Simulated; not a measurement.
# BaZrO3: further runs on a relaxed guess

This session takes a relaxed cell of BaZrO3 and sets out to compute bands, density of states and charges, tighten the relaxation, test it by its phonons and get its elastic tensor.

Program: an electronic-structure code. Level of theory: DFT PBE, scalar-relativistic, plane waves, PAW. These are calculated values, not measurements.

1 further run of the same task is left out (set aside as unsound or not needed). Runs told in other sessions of the task aren't counted.

### 1 The starting structure

It takes space group I4/mcm (No. 140, tetragonal). The conventional cell has a = 5.971 Å, b = 5.971 Å, c = 8.464 Å, α = 90.00°, β = 90.00°, γ = 90.00°. Ba (site symmetry -42m) has 12 O at 2.89 to 3.09 Å in its first shell of neighbours. Zr (site symmetry 4/m) has 6 O at 2.12 Å in its first shell of neighbours. O (site symmetry 422) is surrounded by 2 Zr at 2.12 Å and 4 Ba at 2.99 Å. Around O (site symmetry m2m) lie 2 Zr at 2.12 Å and 4 Ba at 2.89 to 3.09 Å.

Coordinates:

```
CELL_PARAMETERS angstrom
-2.98543 2.98543 4.23187
2.98543 -2.98543 4.23187
2.98543 2.98543 -4.23187
ATOMIC_POSITIONS crystal
Ba 0.75000 0.25000 0.50000
Ba 0.25000 0.75000 0.50000
Zr 0.00000 0.00000 0.00000
Zr 0.50000 0.50000 0.00000
O 0.75000 0.75000 0.00000
O 0.25000 0.25000 0.00000
O 0.23282 0.73282 0.96564
O 0.76718 0.26718 0.03436
O 0.73282 0.76718 0.50000
O 0.26718 0.23282 0.50000
```

At a tolerance of 0.02 Å it has space group I4/mcm (No. 140); it has 15.09 Å³/atom, an uncorrected energy of -3.28 eV/atom over the elements.

### 2 Electronic structure at the relaxed geometry

File input.yaml:

```yaml
crystal:
  lattice:
    - [-2.9854265602, 2.9854265602, 4.2318744465]
    - [2.9854265602, -2.9854265602, 4.2318744465]
    - [2.9854265602, 2.9854265602, -4.2318744465]
  atoms:
    - { symbol: Ba, position: [0.75, 0.25, 0.5] }
    - { symbol: Ba, position: [0.25, 0.75, 0.5] }
    - { symbol: Zr, position: [0.0, 0.0, 0.0] }
    - { symbol: Zr, position: [0.5, 0.5, 0.0] }
    - { symbol: O, position: [0.75, 0.75, 0.0] }
    - { symbol: O, position: [0.25, 0.25, 0.0] }
    - { symbol: O, position: [0.2328213231, 0.7328213231, 0.9656426462] }
    - { symbol: O, position: [0.7671786769, 0.2671786769, 0.0343573538] }
    - { symbol: O, position: [0.7328213231, 0.7671786769, 0.5] }
    - { symbol: O, position: [0.2671786769, 0.2328213231, 0.5] }
basis:
  ecutwfc: 420
kpoints:
  mp_grid: { grid: [6, 6, 6] }
  band_path:
    path:
      - [[0.0, 0.0, 0.0], [0.0, 0.0, 0.5], [0.25, 0.25, 0.25], [0.0, 0.5, 0.0], [0.0, 0.0, 0.0], [0.5, 0.5, -0.5], [0.37441915, 0.62558085, -0.37441915]]
      - [[-0.37441915, 0.37441915, 0.37441915], [0.0, 0.0, 0.0]]
      - [[0.0, 0.0, 0.5], [-0.24883831, 0.24883831, 0.5]]
      - [[0.5, 0.5, -0.24883831], [0.5, 0.5, -0.5]]
    npoints: 14
hamiltonian:
  xc: pbe
scf:
  occupations: { method: gaussian, width: 0.02 }
  n_extra_bands: 25
output:
  forces: true
  stress: true
  eigenvalues: true
  populations: true
  dos: { projected: true, de: 0.02, nscf_kmesh: { grid: [9, 9, 9] } }
  bader: true
```

Command:

```sh
$ dft run input.yaml --threads 1 --pin off --max-ram 2560MiB --backend cpu --events-out ev --progress --plain --runs-dir out
```

Standard output:

```text
Warning: RAYON_NUM_THREADS=1 ignored (pool sized by the plan → 1); use --threads N
scf.n_extra_bands = 25 over 40 filled bands (N_el = 80.0): the run solves 65 bands
Engine: dft, aarch64-unknown-linux-gnu
Pseudopotentials: kind: paw
Pseudopotential: Ba, paw, valence charge 10, recommended cutoff 420 eV (normal), Ba.paw
Pseudopotential: Zr, paw, valence charge 12, recommended cutoff 420 eV (normal), Zr.paw
Pseudopotential: O, paw, valence charge 6, recommended cutoff 420 eV (normal), O.paw
Functional definition: PBE
  parameter kappa = 0.804
  parameter beta = 0.06672455060314922
  exchange = pbe_x(kappa = kappa, mu = beta*pi^2/3)
  correlation = pbe_c(beta = beta)
Crystal: 10 atoms, lattice volume = 150.871 Å³
Basis set: ecut = 420 eV, 2899 PW (Γ), exchange–correlation on 80×80×80 points (8 copies of the dense FFT grid, shifted against one another)
Bands: 65, of which v1, the nominal top of the filled ones, is band 40 counted from 1 (39 counted from 0)
Symmetry: 16 space group operations
Space group: I4/mcm (ITA 140), of the structure as read, at distance tolerance 5.3e-5 Å
k-points: 30 of 216
Non-local potential: Ba, projectors of the file, l = 0: 3, l = 1: 2, l = 2: 2, l = 3: 2
Non-local potential: Zr, projectors of the file, l = 0: 3, l = 1: 2, l = 2: 2, l = 3: 2
Non-local potential: O, projectors of the file, l = 0: 2, l = 1: 2, l = 2: 1
PAW form: soft (Blöchl's): semilocal exchange-correlation on the pseudo side does not see the compensation charge
PAW one-centre angular grid: Ba, 194 points (default); XC on 64 Gauss nodes
PAW one-centre angular grid: Zr, 590 points (default); XC on 64 Gauss nodes
PAW one-centre angular grid: O, 110 points (default); XC on 64 Gauss nodes
Initial density: superposition of atomic densities (neutral atoms: chi_scale 0, normalization atom), corrected by the library's trained network
Initial wavefunctions: pseudopotential atomic-orbital guess
Functional: x = pbe(κ = 0.804, μ = 0.2195149727645171), c = pbe(β = 0.06672455060314922)
SCF iter   1: F=—  HF=-23689.392296 eV  |F-HF|=—  |Δ(HF+E_count)|=         —  Δρ=7.67e-4  dr2=4.21e-4  ethr=1.77e-3  ⟨swp⟩=6.2  Hψ=9073  notcnv=0  defer=258
preconditioner: auto → Resta (q_TF=auto, 2.455 Å⁻¹)  ε∞=3.2  [insulator: Δε(μ)=3.216 eV  Ē_g=17.969 eV  σ=0.020 eV  W_gap=1.00  n_scr=26 (ndim 8)  ℏωp=26.4 eV  f_vac=0.000  D(μ)=0.00/eV (n_scr^D=0)  ε∞_Penn≈3.2]
SCF iter   2: F=—  HF=-23689.392519 eV  |F-HF|=—  |Δ(HF+E_count)|=   2.23e-4  Δρ=5.89e-4  dr2=3.73e-4  ethr=5.26e-7  ⟨swp⟩=2.9  Hψ=3978  notcnv=0  defer=482
SCF iter   3: F=—  HF=-23689.392642 eV  |F-HF|=—  |Δ(HF+E_count)|=   1.24e-4  Δρ=2.06e-4  dr2=4.16e-5  ethr=4.66e-7  ⟨swp⟩=2.0  Hψ=1932  notcnv=0  defer=482
SCF iter   4: F=—  HF=-23689.392689 eV  |F-HF|=—  |Δ(HF+E_count)|=   4.67e-5  Δρ=3.59e-5  dr2=1.06e-6  ethr=5.19e-8  ⟨swp⟩=2.1  Hψ=2293  notcnv=0  defer=482
iter 5 did not close the SCF: its close was put off for the readings that it lacked (scf_convergence_deferred on its scf_iter line)
SCF iter   5: F=-23689.392690 eV  HF=-23689.392690 eV  |F-HF|=1.48e-8  |Δ(HF+E_count)|=   1.07e-6  Δρ=6.51e-6  dr2=5.56e-8  ethr=1.33e-9  ⟨swp⟩=2.1  Hψ=2521  notcnv=0  defer=482
SCF iter   6: F=-23689.392690 eV  HF=-23689.392690 eV  |F-HF|=5.17e-9  |Δ(HF+E_count)|=   1.43e-8  Δρ=2.10e-6  dr2=7.63e-9  ethr=6.95e-11  ⟨swp⟩=17.6  Hψ=13409  notcnv=0
SCF 1 converged in 6 iterations: F = -23689.392690 eV  dr2 = 7.63e-9
NSCF: frozen V_eff on 130 k-points
NSCF: frozen V_eff on 75 k-points
SCF converged after 6 iterations
Free energy (F): -23689.392690 eV
Harris-Foulkes:  -23689.392690 eV  (|F-HF|=5.17e-9)
Internal energy: -23689.392690 eV  (E = F + TS)
E sigma→0 (E₀):  -23689.392690 eV
Fermi energy:    11.081383 eV
--- Per-component energies (eV) ---
  E_band       = -209.863560
  E_kinetic    = 2061.587574
  E_local      = -3926.290520  (includes V_loc(G=0)·N_el)
  E_nonlocal   = 551.677290
  E_hartree    = 1386.891551
  E_xc         = -1110.879998
  E_vxc        = -1229.220875  (∫ρ·V_xc dr)
  E_paw        = -17304.217151  (= ΣΔE_a)
  E_vpaw       = -441.410859  (= ΣTr[D̂ρ^β])
  E_aug_tail   = 0.014790  (compensation charges beyond the density's cutoff)
  E_ewald      = -5348.176227
  E_smearing   = -0.000000  (= −TS)
  E_closure    = -0.000000  (closes the sum)
  Σ components = -23689.392690   (vs F -23689.392690, Δ=0.00e0)
--- Forces (eV/Å), atoms counted from 1 ---
  atom   1  Ba     0.00000000     0.00000000     0.00000000
  atom   2  Ba    -0.00000000     0.00000000    -0.00000000
  atom   3  Zr     0.00000000     0.00000000    -0.00000000
  atom   4  Zr    -0.00000000     0.00000000    -0.00000000
  atom   5  O      0.00000000     0.00000000    -0.00000000
  atom   6  O      0.00000000    -0.00000000     0.00000000
  atom   7  O     -0.00022029    -0.00022029    -0.00000000
  atom   8  O      0.00022029     0.00022029     0.00000000
  atom   9  O      0.00022029    -0.00022029     0.00000000
  atom  10  O     -0.00022029     0.00022029    -0.00000000
  max |Σ_I F_I| component: 1.08e-18 eV/Å
--- Stress (GPa, compression-positive) ---
       -0.007265       0.000000       0.000000
        0.000000      -0.007265       0.000000
        0.000000      -0.000000      -0.004527
  P = ⅓ Tr σ = -0.0064 GPa (-0.064 kbar)
--- Band table (eV; the first three rows and the last of 30) ---
  k-point 0: bands = ["-37.6619", "-37.6540", "-15.9904", "-15.9899", "-15.9899", "-15.7894", "-15.7872", "-15.7872", "-15.6993", "-15.5813", "-6.7864", "-6.5161", "-6.5021", "-5.6674", "-5.6674", "-5.6653", "-1.3040", "-1.3040", "-1.2571", "-0.8467", "-0.8365", "-0.8365", "5.8745", "5.8786", "6.0532", "7.0447", "7.0501", "7.0501", "8.0433", "8.0433", "8.0478", "8.5320", "8.5481", "8.5481", "9.2655", "9.2655", "9.2743", "9.4207", "9.4677", "9.4677", "12.6951", "12.6951", "12.7233", "14.2285", "14.3882", "15.2814", "15.5016", "15.5148", "15.5148", "16.0638", "16.2261", "16.2261", "16.6943", "16.8603", "17.9394", "18.0080", "18.0080", "18.6270", "18.6406", "19.5779", "19.5779", "19.6255", "19.7392", "19.8336", "19.8868"]
  k-point 1: bands = ["-37.6612", "-37.6546", "-15.9925", "-15.9924", "-15.9382", "-15.8959", "-15.7878", "-15.7856", "-15.6317", "-15.5895", "-6.7893", "-6.4995", "-6.3471", "-5.9227", "-5.6935", "-5.6918", "-1.2121", "-1.1668", "-1.1608", "-0.8305", "-0.8206", "-0.7948", "5.8736", "5.9563", "6.5554", "6.7735", "7.0887", "7.0909", "7.5981", "7.9667", "7.9684", "8.3049", "8.3229", "8.3623", "8.6573", "9.1770", "9.1849", "9.2326", "9.2345", "9.4659", "12.7683", "13.2558", "13.2831", "14.6370", "14.7764", "15.4760", "15.4961", "15.6559", "15.8424", "16.1599", "16.4488", "16.4893", "16.7360", "17.5248", "17.7026", "17.8624", "18.0357", "18.1176", "18.7403", "19.4619", "19.5119", "19.6618", "19.7319", "19.9657", "19.9821"]
  k-point 2: bands = ["-37.6599", "-37.6560", "-16.0368", "-15.9966", "-15.9954", "-15.8311", "-15.7848", "-15.7825", "-15.6060", "-15.5711", "-6.8806", "-6.4866", "-6.4004", "-5.9084", "-5.7428", "-5.7389", "-1.0250", "-0.9826", "-0.8481", "-0.7974", "-0.7880", "-0.7122", "5.8655", "5.9304", "6.2014", "6.4909", "7.1755", "7.1973", "7.7415", "7.7704", "7.8947", "7.9620", "7.9862", "8.0050", "8.0419", "8.8015", "8.8356", "9.0675", "9.0708", "9.4523", "12.9308", "14.3720", "14.3852", "15.1418", "15.1936", "15.5253", "15.6682", "15.9221", "15.9804", "16.7037", "17.0862", "17.1282", "17.2326", "17.5906", "17.6482", "18.0787", "18.0986", "18.7672", "18.8338", "18.9848", "19.2314", "19.2859", "19.4772", "19.6869", "19.9333"]
  k-point 29: bands = ["-37.6593", "-37.6565", "-16.0953", "-15.9980", "-15.9980", "-15.7811", "-15.7811", "-15.7776", "-15.6147", "-15.5500", "-6.9416", "-6.6261", "-6.4777", "-5.7654", "-5.7654", "-5.6471", "-0.9279", "-0.9279", "-0.7858", "-0.7858", "-0.6704", "-0.6445", "5.8621", "5.8945", "5.9288", "5.9326", "7.2190", "7.2190", "7.6676", "7.6676", "7.7893", "7.8283", "7.8283", "7.9570", "8.6094", "8.6094", "8.6586", "9.0431", "9.0431", "9.4479", "13.0555", "14.8854", "14.8854", "15.1616", "15.1616", "15.7517", "15.8903", "15.9425", "16.1162", "16.6974", "16.8423", "17.2455", "17.8977", "17.8977", "17.9546", "18.0181", "18.6488", "18.6488", "18.8895", "19.1552", "19.1552", "19.2132", "19.3229", "19.7427", "19.8041"]
--- Löwdin populations: 10 sites ---
  site symbol       q [e]
     0     Ba      8.2089
     1     Ba      8.2089
     2     Zr     10.7650
     3     Zr     10.7650
     4      O      6.8818
     5      O      6.8818
     6      O      6.8831
     7      O      6.8831
     8      O      6.8831
     9      O      6.8831
  spilling = 0.009452 (of n_electrons = 80.000000)
--- Bader charges: 10 sites ---
  site symbol  charge [e]  shift [e]
     0     Ba      1.5353     0.0000
     1     Ba      1.5353     0.0000
     2     Zr      2.5457     0.0006
     3     Zr      2.5457     0.0006
     4      O     -1.3610     0.0002
     5      O     -1.3609     0.0002
     6      O     -1.3600     0.0002
     7      O     -1.3601     0.0002
     8      O     -1.3600     0.0002
     9      O     -1.3600     0.0002
  estimated error of the sums over rays = 4.4e-4 e
```

Run time: 2.9 min. Hardware: 1 thread of Arm Neoverse V1, shared host; peak memory 0.87 GiB.

By site:

| atom | Löwdin electrons | Bader charge (e) | Bader volume (Å³) |
| --- | --- | --- | --- |
| Ba1 | 8.21 | +1.54 | 22.9 |
| Ba2 | 8.21 | +1.54 | 22.9 |
| Zr3 | 10.77 | +2.55 | 10.2 |
| Zr4 | 10.77 | +2.55 | 10.2 |
| O5 | 6.88 | -1.36 | 14.1 |
| O6 | 6.88 | -1.36 | 14.1 |
| O7 | 6.88 | -1.36 | 14.1 |
| O8 | 6.88 | -1.36 | 14.1 |
| O9 | 6.88 | -1.36 | 14.1 |
| O10 | 6.88 | -1.36 | 14.1 |

The Löwdin counts miss 0.76 of the 80 electrons, which the atomic orbitals do not span, so they are no charges.

bands.tsv at the labelled points (eV, zero at the valence-band top; the bands nearest the gap):

| point | band 37 | band 38 | band 39 | band 40 | band 41 | band 42 | band 43 | band 44 |
| --- | --- | --- | --- | --- | --- | --- | --- | --- |
| Γ | -0.19 | -0.05 | 0.00 | 0.00 | 3.23 | 3.23 | 3.25 | 4.76 |
| X | -0.81 | -0.44 | -0.44 | -0.02 | 3.55 | 5.51 | 5.51 | 5.52 |
| P | -0.68 | -0.68 | -0.40 | -0.40 | 4.56 | 4.56 | 5.51 | 5.51 |
| N | -0.57 | -0.57 | -0.48 | -0.48 | 4.92 | 4.92 | 4.94 | 4.94 |
| Γ | -0.19 | -0.05 | 0.00 | 0.00 | 3.23 | 3.23 | 3.25 | 4.76 |
| M | -0.81 | -0.42 | -0.42 | -0.02 | 3.59 | 5.42 | 5.42 | 5.69 |
| S | -0.87 | -0.76 | -0.75 | -0.15 | 4.14 | 5.18 | 5.21 | 5.63 |
| S0 | -0.87 | -0.76 | -0.75 | -0.15 | 4.14 | 5.18 | 5.21 | 5.63 |
| Γ | -0.19 | -0.05 | 0.00 | 0.00 | 3.23 | 3.23 | 3.25 | 4.76 |
| X | -0.81 | -0.44 | -0.44 | -0.02 | 3.55 | 5.51 | 5.51 | 5.52 |
| R | -0.68 | -0.68 | -0.40 | -0.38 | 4.54 | 4.58 | 5.46 | 5.56 |
| G | -0.68 | -0.68 | -0.40 | -0.38 | 4.54 | 4.58 | 5.46 | 5.56 |
| M | -0.81 | -0.42 | -0.42 | -0.02 | 3.59 | 5.42 | 5.42 | 5.69 |

Highest filled and lowest empty level along the path:

```
distance (1/Å)  highest filled (eV)  lowest empty (eV)
          0.00                 0.00               3.23
          0.21                 0.00               3.28
          0.43                -0.01               3.42
          0.64                -0.02               3.54
          0.80                -0.03               3.58
          0.90                -0.09               3.78
          1.01                -0.21               4.13
          1.12                -0.40               4.56
          1.27                -0.40               4.60
          1.42                -0.43               4.72
          1.57                -0.48               4.87
          1.73                -0.38               4.60
          1.92                -0.19               3.98
          2.10                -0.06               3.44
          2.29                 0.00               3.23
          2.50                -0.04               3.31
          2.71                -0.03               3.45
          2.92                -0.02               3.57
          3.07                -0.02               3.60
          3.14                -0.04               3.70
          3.22                -0.09               3.89
          3.29                -0.15               4.14
          3.46                -0.34               4.71
          3.69                -0.20               3.94
          3.91                -0.03               3.37
          4.08                -0.02               3.55
          4.19                -0.05               3.65
          4.29                -0.14               3.93
          4.40                -0.29               4.32
          4.48                -0.33               4.47
          4.58                -0.15               4.06
          4.69                -0.06               3.75
          4.80                -0.02               3.59
```

States per cell in windows of 1 eV, from dos.tsv and pdos.tsv (zero at the valence-band top):

```csv
from,to,total,Zr 4d,O 2p
-3,-2,9.86,1.75,7.34
-2,-1,9.25,0.66,7.94
-1,0,11.77,0.18,11.09
0,1,0.05,0.00,0.05
1,2,0.00,0.00,0.00
2,3,0.00,0.00,0.00
3,4,1.19,1.06,0.06
4,5,3.44,2.63,0.46
5,6,7.13,4.11,1.18
6,7,5.65,1.13,0.48
7,8,8.43,1.61,0.51
8,9,10.07,1.47,0.51
```

Below -3 eV lie 49 or so more states.

### 3 Variant: symmetry.detect false, xc pbesol, ecutwfc left out

File input.yaml:

```yaml
crystal:
  lattice:
    - [-2.9854265602, 2.9854265602, 4.2318744465]
    - [2.9854265602, -2.9854265602, 4.2318744465]
    - [2.9854265602, 2.9854265602, -4.2318744465]
  atoms:
    - { symbol: Ba, position: [0.75, 0.25, 0.5] }
    - { symbol: Ba, position: [0.25, 0.75, 0.5] }
    - { symbol: Zr, position: [0.0, 0.0, 0.0] }
    - { symbol: Zr, position: [0.5, 0.5, 0.0] }
    - { symbol: O, position: [0.75, 0.75, 0.0] }
    - { symbol: O, position: [0.25, 0.25, 0.0] }
    - { symbol: O, position: [0.2328213231, 0.7328213231, 0.9656426462] }
    - { symbol: O, position: [0.7671786769, 0.2671786769, 0.0343573538] }
    - { symbol: O, position: [0.7328213231, 0.7671786769, 0.5] }
    - { symbol: O, position: [0.2671786769, 0.2328213231, 0.5] }
  symmetry: { detect: false }
kpoints:
  mp_grid: { grid: [6, 6, 6] }
hamiltonian:
  xc: pbesol
scf:
  occupations: { method: gaussian, width: 0.02 }
output:
  forces: true
  eigenvalues: true
  stress: true
```

Command:

```sh
$ dft run input.yaml --threads 1 --pin off --max-ram 2560MiB --backend cpu --events-out ev --progress --plain --runs-dir out
```

Standard output, cut to the lines that bear on the results:

```text
Warning: RAYON_NUM_THREADS=1 ignored (pool sized by the plan → 1); use --threads N
[...]
[... 4 set-up lines as earlier in the session ...]
Functional definition: PBEsol
[...]
Crystal: 10 atoms, lattice volume = 150.871 Å³
[...]
  atom   5  O     -0.00000002     0.00000004    -0.00000343
  atom   6  O      0.00000001    -0.00000003     0.00000354
  atom   7  O      0.00214823     0.00215311    -0.00000003
  atom   8  O     -0.00214825    -0.00215308     0.00000006
[...]
--- Stress (GPa, compression-positive) ---
       -5.050860       0.000005       0.000000
        0.000005      -5.050860       0.000000
        0.000000       0.000000      -5.074491
  P = ⅓ Tr σ = -5.0587 GPa (-50.587 kbar)
--- Band table (eV; the first three rows and the last of 112) ---
[...]
```

Run time: 1.7 min. Hardware: 1 thread of Arm Neoverse V1, shared host; peak memory 0.79 GiB.

| run | ending | energy change | pressure (GPa) | gap (eV) | force (eV/Å) | cycles | time |
| --- | --- | --- | --- | --- | --- | --- | --- |
| step 2 | converged | - | 0.0 | 3.23 | 0.00 | 6 | 2.9 min |
| variant | converged | not comparable | -5.1 | 3.15 | 0.00 | 8 | 1.7 min |

A change of functional puts the total energy on another scale; the pressure goes from 0.0 to -5.1 GPa and the gap on the mesh goes from 3.23 to 3.15 eV. At this fixed cell a lower pressure means that this functional prefers a smaller volume than the reference.

### 4 Tight relaxation for the response runs, on the response runs' mesh and smearing

File input.yaml:

```yaml
crystal:
  lattice:
    - [-2.9854265602, 2.9854265602, 4.2318744465]
    - [2.9854265602, -2.9854265602, 4.2318744465]
    - [2.9854265602, 2.9854265602, -4.2318744465]
  atoms:
    - { symbol: Ba, position: [0.75, 0.25, 0.5] }
    - { symbol: Ba, position: [0.25, 0.75, 0.5] }
    - { symbol: Zr, position: [0.0, 0.0, 0.0] }
    - { symbol: Zr, position: [0.5, 0.5, 0.0] }
    - { symbol: O, position: [0.75, 0.75, 0.0] }
    - { symbol: O, position: [0.25, 0.25, 0.0] }
    - { symbol: O, position: [0.2328213231, 0.7328213231, 0.9656426462] }
    - { symbol: O, position: [0.7671786769, 0.2671786769, 0.0343573538] }
    - { symbol: O, position: [0.7328213231, 0.7671786769, 0.5] }
    - { symbol: O, position: [0.2671786769, 0.2328213231, 0.5] }
basis:
  ecutwfc: 420
kpoints:
  mp_grid: { grid: [6, 6, 6] }
hamiltonian:
  xc: pbe
scf:
  occupations: { method: fixed }
output:
  forces: true
  stress: true
  eigenvalues: true
relax:
  adjacent_minimum: "off"
  f_tol: 0.001
  max_steps: 60
  cell: { stress_tol: 0.01 }
```

Command:

```sh
$ dft run input.yaml --threads 1 --pin off --max-ram 2560MiB --backend cpu --events-out ev --progress --plain --runs-dir out
```

Standard output, cut to the lines that bear on the results:

```text
Warning: RAYON_NUM_THREADS=1 ignored (pool sized by the plan → 1); use --threads N
[...]
[... 5 set-up lines as earlier in the session ...]
[...]
Crystal: 10 atoms, lattice volume = 150.871 Å³
[...]
    - { symbol: Zr, position: [0.0, 0.0, 0.0] }
    - { symbol: Zr, position: [0.5000000000000001, 0.5000000000000001, 0.0] }
    - { symbol: O, position: [0.75, 0.75, 0.0] }
    - { symbol: O, position: [0.25000000000000006, 0.25000000000000006, 0.0] }
    - { symbol: O, position: [0.23282132309999998, 0.7328213231000001, 0.9656426462000001] }
    - { symbol: O, position: [0.7671786769000001, 0.26717867690000013, 0.03435735379999999] }
    - { symbol: O, position: [0.7328213231, 0.7671786769, 0.5] }
    - { symbol: O, position: [0.2671786769000001, 0.23282132310000006, 0.5] }
```

It took 38 s on 1 thread of Arm Neoverse V1, shared host; peak memory 0.51 GiB.

Relaxation path:

```
step  E - E(step 1) (eV/cell)  largest force component (eV/Å)  pressure (GPa)  volume (Å³)
   1                   0.0000                          0.0002           -0.01       150.87
   2                   0.0000                          0.0002           -0.01       150.87
```

Step 1 is the start. Step 2 repeats the geometry before it on a plane-wave basis chosen anew for that cell, so its energy need not be comparable with the rows above.

Lengths and angles in the start's conventional setting:

|  | before | after | change |
| --- | --- | --- | --- |
| a (Å) | 5.971 | 5.971 | 0.0 % |
| b (Å) | 5.971 | 5.971 | 0.0 % |
| c (Å) | 8.464 | 8.464 | 0.0 % |
| volume (Å³/atom) | 15.09 | 15.09 | 0.0 % |
| shortest distance (Å) | 2.116 | 2.116 | 0.0 % |
| space group (0.01 Å) | I4/mcm | I4/mcm | same |

Forces and stress were held to the start's 16 operations: a distortion of lower symmetry was not tested.

(Part 1 of 3 ends here.)
